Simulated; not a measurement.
# RbBr: Cr on a Rb site, part 2 of 4

A defect calculation: Cr on a Rb site in RbBr, supercell of 32 sites, in the charges +1, 0, -1.

DFT PBE, scalar-relativistic, plane waves, PAW. Earlier steps stand in the parts before.

### Step 8. The output, continued: Cr on a Rb site (a), charge +1, atoms relaxed at the host's cell

The log, continued:

```text
  atom  10  Rb     0.00149492     0.00000000     0.00149492
  atom  11  Rb    -0.00149492    -0.00149492    -0.00000000
  atom  12  Rb    -0.00000000    -0.00000000    -0.00000000
  atom  13  Rb     0.00149492     0.00149492    -0.00000000
  atom  14  Rb    -0.00000000     0.00149492     0.00149492
  atom  15  Rb    -0.00149492    -0.00000000     0.00149492
  atom  16  Rb    -0.00149492     0.00149492     0.00000000
  atom  17  Br    -0.01614273     0.00000000     0.00000000
  atom  18  Br     0.00000000     0.00000000    -0.00000000
  atom  19  Br    -0.00000000    -0.00000000     0.00000000
  atom  20  Br     0.01614273    -0.00000000     0.00000000
  atom  21  Br    -0.00000000    -0.01614273    -0.00000000
  atom  22  Br    -0.00000000    -0.00000000     0.00000000
  atom  23  Br     0.00000000    -0.00000000     0.00000000
  atom  24  Br     0.00000000    -0.00000000    -0.01614273
  atom  25  Br     0.00000000    -0.00000000    -0.00000000
  atom  26  Br    -0.00000000     0.00000000     0.01614273
  atom  27  Br     0.00000000     0.00000000    -0.00000000
  atom  28  Br    -0.00000000     0.00000000     0.00000000
  atom  29  Br     0.00000000     0.01614273    -0.00000000
  atom  30  Br    -0.00000000     0.00000000     0.00000000
  atom  31  Br    -0.00000000    -0.00000000     0.00000000
  atom  32  Br    -0.00000000     0.00000000     0.00000000
  max |Σ_I F_I| component: 3.47e-18 eV/Å
--- Charged-cell corrections in eV (Makov–Payne, q = +1.000 e, ε = 5.660) ---
  F (periodic)     = -96974.547375  (uncorrected; the corrections below are reported, never added to it)
  E_corr1          = +0.330046  (monopole, q²α_M/2εL)
  F Makov-Payne    = -96974.217329  (F + E_corr1; no measured alignment; for a localised charge, not one spread in a band: unchecked)
  no potential alignment in this run, which stands beside a crystal: run the host's input off dft write-host-input, and read the two finished runs by dft place-levels (neither reads a slab, a wire or a sheet, whose cell leaves a vacuum)
--- Band table (eV) ---
[... 4 lines left out ...]
--- Relaxed structure (5 steps of the walk, 5 accepted, 0 SCFs on fresh bases) ---
  F+E_penalty+E_count = -96974.54737478 eV   max|allowed force component| = 1.614e-2 eV/Å
  atoms:
    - { symbol: Cr, position: [0.25, 0.25, 0.5] }
    - { symbol: Rb, position: [0.0034387804379744573, 0.49656121956202554, 0.5] }
    - { symbol: Rb, position: [0.003438780437974437, 0.24999999999999992, 0.7465612195620256] }
    - { symbol: Rb, position: [0.75, 0.75, 0.5] }
    - { symbol: Rb, position: [0.7431224391240512, 0.4965612195620255, 0.7465612195620256] }
    - { symbol: Rb, position: [0.75, 0.25, 0.0] }
    - { symbol: Rb, position: [0.49656121956202554, 0.0034387804379744577, 0.5] }
    - { symbol: Rb, position: [0.4965612195620255, 0.7431224391240512, 0.7465612195620256] }
    - { symbol: Rb, position: [0.49656121956202554, 0.49656121956202554, -0.006877560875948937] }
    - { symbol: Rb, position: [0.4965612195620256, 0.25000000000000006, 0.2534387804379744] }
    - { symbol: Rb, position: [0.24999999999999992, 0.003438780437974437, 0.7465612195620256] }
    - { symbol: Rb, position: [0.25, 0.75, 0.0] }
    - { symbol: Rb, position: [0.25000000000000006, 0.4965612195620256, 0.2534387804379744] }
    - { symbol: Rb, position: [0.003438780437974469, 0.003438780437974469, 0.006877560875948915] }
    - { symbol: Rb, position: [0.0034387804379744924, 0.7568775608759488, 0.2534387804379744] }
    - { symbol: Rb, position: [0.7568775608759488, 0.0034387804379744924, 0.2534387804379744] }
    - { symbol: Br, position: [0.05204717743906839, 0.05204717743906839, 0.5] }
    - { symbol: Br, position: [0.75, 0.25000000000000006, 0.5] }
    - { symbol: Br, position: [0.75, 9.27611087776109e-20, 0.75] }
    - { symbol: Br, position: [0.4479528225609317, 0.4479528225609317, 0.5] }
    - { symbol: Br, position: [0.4479528225609318, 0.25000000000000006, 0.6979528225609318] }
    - { symbol: Br, position: [0.5, 0.0, 0.0] }
    - { symbol: Br, position: [0.25000000000000006, 0.75, 0.5] }
    - { symbol: Br, position: [0.25000000000000006, 0.4479528225609318, 0.6979528225609318] }
    - { symbol: Br, position: [0.25, 0.25, 1.5460184796268428e-19] }
    - { symbol: Br, position: [0.25, 0.05204717743906839, 0.30204717743906834] }
    - { symbol: Br, position: [1.5460184796268454e-19, 0.75, 0.75] }
    - { symbol: Br, position: [0.0, 0.5, 0.0] }
    - { symbol: Br, position: [0.05204717743906838, 0.25, 0.30204717743906834] }
    - { symbol: Br, position: [0.75, 0.75, 1.5460184796268442e-19] }
    - { symbol: Br, position: [0.7499999999999999, 0.49999999999999994, 0.25] }
    - { symbol: Br, position: [0.49999999999999994, 0.7499999999999999, 0.25] }
--- Löwdin populations: 32 sites ---
  site symbol       q [e]    m [muB]
     0     Cr     13.1538     3.9314
     1     Rb      8.2631     0.0016
     2     Rb      8.2631     0.0016
     3     Rb      8.2340     0.0044
     4     Rb      8.2631     0.0016
     5     Rb      8.2340     0.0044
     6     Rb      8.2631     0.0016
     7     Rb      8.2631     0.0016
     8     Rb      8.2631     0.0016
     9     Rb      8.2631     0.0016
    10     Rb      8.2631     0.0016
    11     Rb      8.2340     0.0044
    12     Rb      8.2631     0.0016
    13     Rb      8.2631     0.0016
    14     Rb      8.2631     0.0016
    15     Rb      8.2631     0.0016
    16     Br      7.5612    -0.0040
    17     Br      7.6765     0.0003
    18     Br      7.6771     0.0005
    19     Br      7.5612    -0.0040
    20     Br      7.5612    -0.0040
    21     Br      7.6771     0.0005
    22     Br      7.6765     0.0003
    23     Br      7.5612    -0.0040
    24     Br      7.6765     0.0003
    25     Br      7.5612    -0.0040
    26     Br      7.6771     0.0005
    27     Br      7.6771     0.0005
    28     Br      7.5612    -0.0040
    29     Br      7.6765     0.0003
    30     Br      7.6771     0.0005
    31     Br      7.6771     0.0005
  spilling = 0.003272 (of n_electrons = 260.000000)
```

It took 2.3 min on 4 threads of Arm Neoverse V1, shared host; peak memory 3.9 GiB.

Step by step:

```csv
step,energy from step 1 (eV/cell),largest force component (eV/Å)
1,0.0000,0.6615
2,-0.6012,0.3993
3,-0.7906,0.1356
4,-0.8052,0.0161
5,-0.8052,0.0161
```

Step 1 is the start. Step 5 solves the same geometry again.

The largest move, 0.33 Å, is shared by several atoms, Br20 among them.

Total moment 4.00 μB. The largest moments inside atomic spheres (μB): Cr1 (3.67).

For the maps the cell is shifted so that the defect's site lies at its middle.

Density in a lattice plane of the grid's cell (edges 12.15 and 12.15 Å, at 0.496 of the third edge), which holds Cr and Rb and Br.

Ten even steps from '0' (0.00 e/Å³) to '9' (19.71 e/Å³):
```
000000000000000000000000
000000000000000000000000
000000000000000000000000
000000000000000000000000
000001010000000000000000
000000000000000000000000
000000000000000000000000
000000000000000000000000
000000000000210000000000
000000000003920000000000
000000000001100000000000
000000000000000000000000
000000000000000000000000
000000000000000000100000
000000000000000001000000
000000000000000000000000
000000000000000000000000
000000000000000000000000
000000000000000000000000
000000000000000000000001
```
Columns run along the first of these edges and rows up along the second, over one cell in 24 and 20 even steps from the bottom left corner. Atoms in the plane (fractional): Cr at (0.50, 0.50), Rb at (0.25, 0.75), Rb at (1.00, 0.00), Rb at (0.74, 0.25), Br at (1.00, 0.50), Br at (0.69, 0.70), Br at (0.50, 0.00), Br at (0.30, 0.30).

ELF in the same plane.

Ten even steps from '0' (0.00) to '9' (0.93):
```
993000003797797300000598
720000000488873000000168
000002673024410024530000
000049898200000588874000
000287078100005896886200
000288894000017910885000
441047720000017957972002
887200000000113788620047
689610000013741121000489
059610000028971000002793
797300012115620000002797
873003688721100000000388
410038966961000003773025
000169603960000059898100
000378879830000395088100
000157887400000398982000
000014541001441047610000
786100000047887200000003
898300000489789720000059
088100003793059720000396
```
Columns run along the first of these edges and rows up along the second, over one cell in 24 and 20 even steps from the bottom left corner. Atoms in the plane (fractional): Cr at (0.50, 0.50), Rb at (0.25, 0.75), Rb at (1.00, 0.00), Rb at (0.74, 0.25), Br at (1.00, 0.50), Br at (0.69, 0.70), Br at (0.50, 0.00), Br at (0.30, 0.30).

Both are smooth fields of the valence electrons: close to the nuclei they are not physical.

Spin density (up less down) in a lattice plane of the grid's cell (edges 12.15 and 12.15 Å, at 0.496 of the third edge), which holds Cr and Rb and Br.

Ten even steps from '0' (-0.02 e/Å³) to '9' (5.00 e/Å³):
```
000000000000000000000000
000000000000000000000000
000000000000000000000000
000000000000000000000000
000000000000000000000000
000000000000000000000000
000000000000000000000000
000000000000000000000000
000000000000210000000000
000000000004920000000000
000000000001200000000000
000000000000000000000000
000000000000000000000000
000000000000000000000000
000000000000000000000000
000000000000000000000000
000000000000000000000000
000000000000000000000000
000000000000000000000000
000000000000000000000000
```
Columns run along the first of these edges and rows up along the second, over one cell in 24 and 20 even steps from the bottom left corner. Atoms in the plane (fractional): Cr at (0.50, 0.50), Rb at (0.25, 0.75), Rb at (1.00, 0.00), Rb at (0.74, 0.25), Br at (1.00, 0.50), Br at (0.69, 0.70), Br at (0.50, 0.00), Br at (0.30, 0.30).

The highest ELF values outside the cores: 0.90 in the shell around Br, 0.9 Å from Br.

### Step 9. Charge +1 again, with another moment

From the relaxed positions the run starts again with a total moment of 2 μB; the lower of the two states is kept.

input.yaml

```yaml
crystal:
  lattice:
    - [-7.0128668368, 7.0128668368, -7.0128668368]
    - [-7.0128668368, -7.0128668368, 7.0128668368]
    - [7.0128668368, 7.0128668368, 7.0128668368]
  atoms:
    - { symbol: Cr, position: [0.25, 0.25, 0.5], spin: 2.0 }
    - { symbol: Rb, position: [0.0034387804, 0.4965612196, 0.5] }
    - { symbol: Rb, position: [0.0034387804, 0.25, 0.7465612196] }
    - { symbol: Rb, position: [0.75, 0.75, 0.5] }
    - { symbol: Rb, position: [0.7431224391, 0.4965612196, 0.7465612196] }
    - { symbol: Rb, position: [0.75, 0.25, 0.0] }
    - { symbol: Rb, position: [0.4965612196, 0.0034387804, 0.5] }
    - { symbol: Rb, position: [0.4965612196, 0.7431224391, 0.7465612196] }
    - { symbol: Rb, position: [0.4965612196, 0.4965612196, -0.0068775609] }
    - { symbol: Rb, position: [0.4965612196, 0.25, 0.2534387804] }
    - { symbol: Rb, position: [0.25, 0.0034387804, 0.7465612196] }
    - { symbol: Rb, position: [0.25, 0.75, 0.0] }
    - { symbol: Rb, position: [0.25, 0.4965612196, 0.2534387804] }
    - { symbol: Rb, position: [0.0034387804, 0.0034387804, 0.0068775609] }
    - { symbol: Rb, position: [0.0034387804, 0.7568775609, 0.2534387804] }
    - { symbol: Rb, position: [0.7568775609, 0.0034387804, 0.2534387804] }
    - { symbol: Br, position: [0.0520471774, 0.0520471774, 0.5] }
    - { symbol: Br, position: [0.75, 0.25, 0.5] }
    - { symbol: Br, position: [0.75, 0.0, 0.75] }
    - { symbol: Br, position: [0.4479528226, 0.4479528226, 0.5] }
    - { symbol: Br, position: [0.4479528226, 0.25, 0.6979528226] }
    - { symbol: Br, position: [0.5, 0.0, 0.0] }
    - { symbol: Br, position: [0.25, 0.75, 0.5] }
    - { symbol: Br, position: [0.25, 0.4479528226, 0.6979528226] }
    - { symbol: Br, position: [0.25, 0.25, 0.0] }
    - { symbol: Br, position: [0.25, 0.0520471774, 0.3020471774] }
    - { symbol: Br, position: [0.0, 0.75, 0.75] }
    - { symbol: Br, position: [0.0, 0.5, 0.0] }
    - { symbol: Br, position: [0.0520471774, 0.25, 0.3020471774] }
    - { symbol: Br, position: [0.75, 0.75, 0.0] }
    - { symbol: Br, position: [0.75, 0.5, 0.25] }
    - { symbol: Br, position: [0.5, 0.75, 0.25] }
  host:
    lattice:
      - [0.0, 3.5064334184, 3.5064334184]
      - [3.5064334184, 0.0, 3.5064334184]
      - [3.5064334184, 3.5064334184, 0.0]
    atoms:
      - { symbol: Rb, position: [0.0, 0.0, 0.0] }
      - { symbol: Br, position: [0.5, 0.5, 0.5] }
total_charge: 1
basis:
  ecutwfc: 420
  xc_grid: 2
kpoints:
  mp_grid: { grid: [2, 2, 2], shift: [0.5, 0.5, 0.5] }
hamiltonian:
  xc: pbe
scf:
  occupations: { method: gaussian, width: 0.01 }
output:
  forces: true
  stress: false
  eigenvalues: true
  populations: true
  charged_corrections:
    defect_position: [0.25, 0.25, 0.5]
    epsilon: [[5.6602, 0.0, 0.0], [0.0, 5.6602, 0.0], [0.0, 0.0, 5.6602]]
  write_density: true
  write_potential: true
  elf: true
  volumetric_format: npy
magnetization:
  spin_polarized: true
relax:
  adjacent_minimum: "off"
  f_tol: 0.025
  max_steps: 45
```

Run with:

```console
dft run input.yaml --threads 4 --pin off --max-ram 6144MiB --backend cpu --events-out ev --progress --plain --runs-dir out
```

What it wrote (excerpt; [...] marks lines left out):

```text
Warning: RAYON_NUM_THREADS=4 ignored (pool sized by the plan → 4); use --threads N
[...]
[... 5 set-up lines as earlier in the session ...]
[...]
Crystal: 32 atoms, lattice volume = 1379.580 Å³
[...]
--- Charged-cell corrections in eV (Makov–Payne, q = +1.000 e, ε = 5.660) ---
  F (periodic)     = -96974.547375  (uncorrected; the corrections below are reported, never added to it)
[...]
  F Makov-Payne    = -96974.217329  (F + E_corr1; no measured alignment; for a localised charge, not one spread in a band: unchecked)
  no potential alignment in this run, which stands beside a crystal: run the host's input off dft write-host-input, and read the two finished runs by dft place-levels (neither reads a slab, a wire or a sheet, whose cell leaves a vacuum)
--- Band table (eV) ---
```

(Continued in part 3 of 4.)
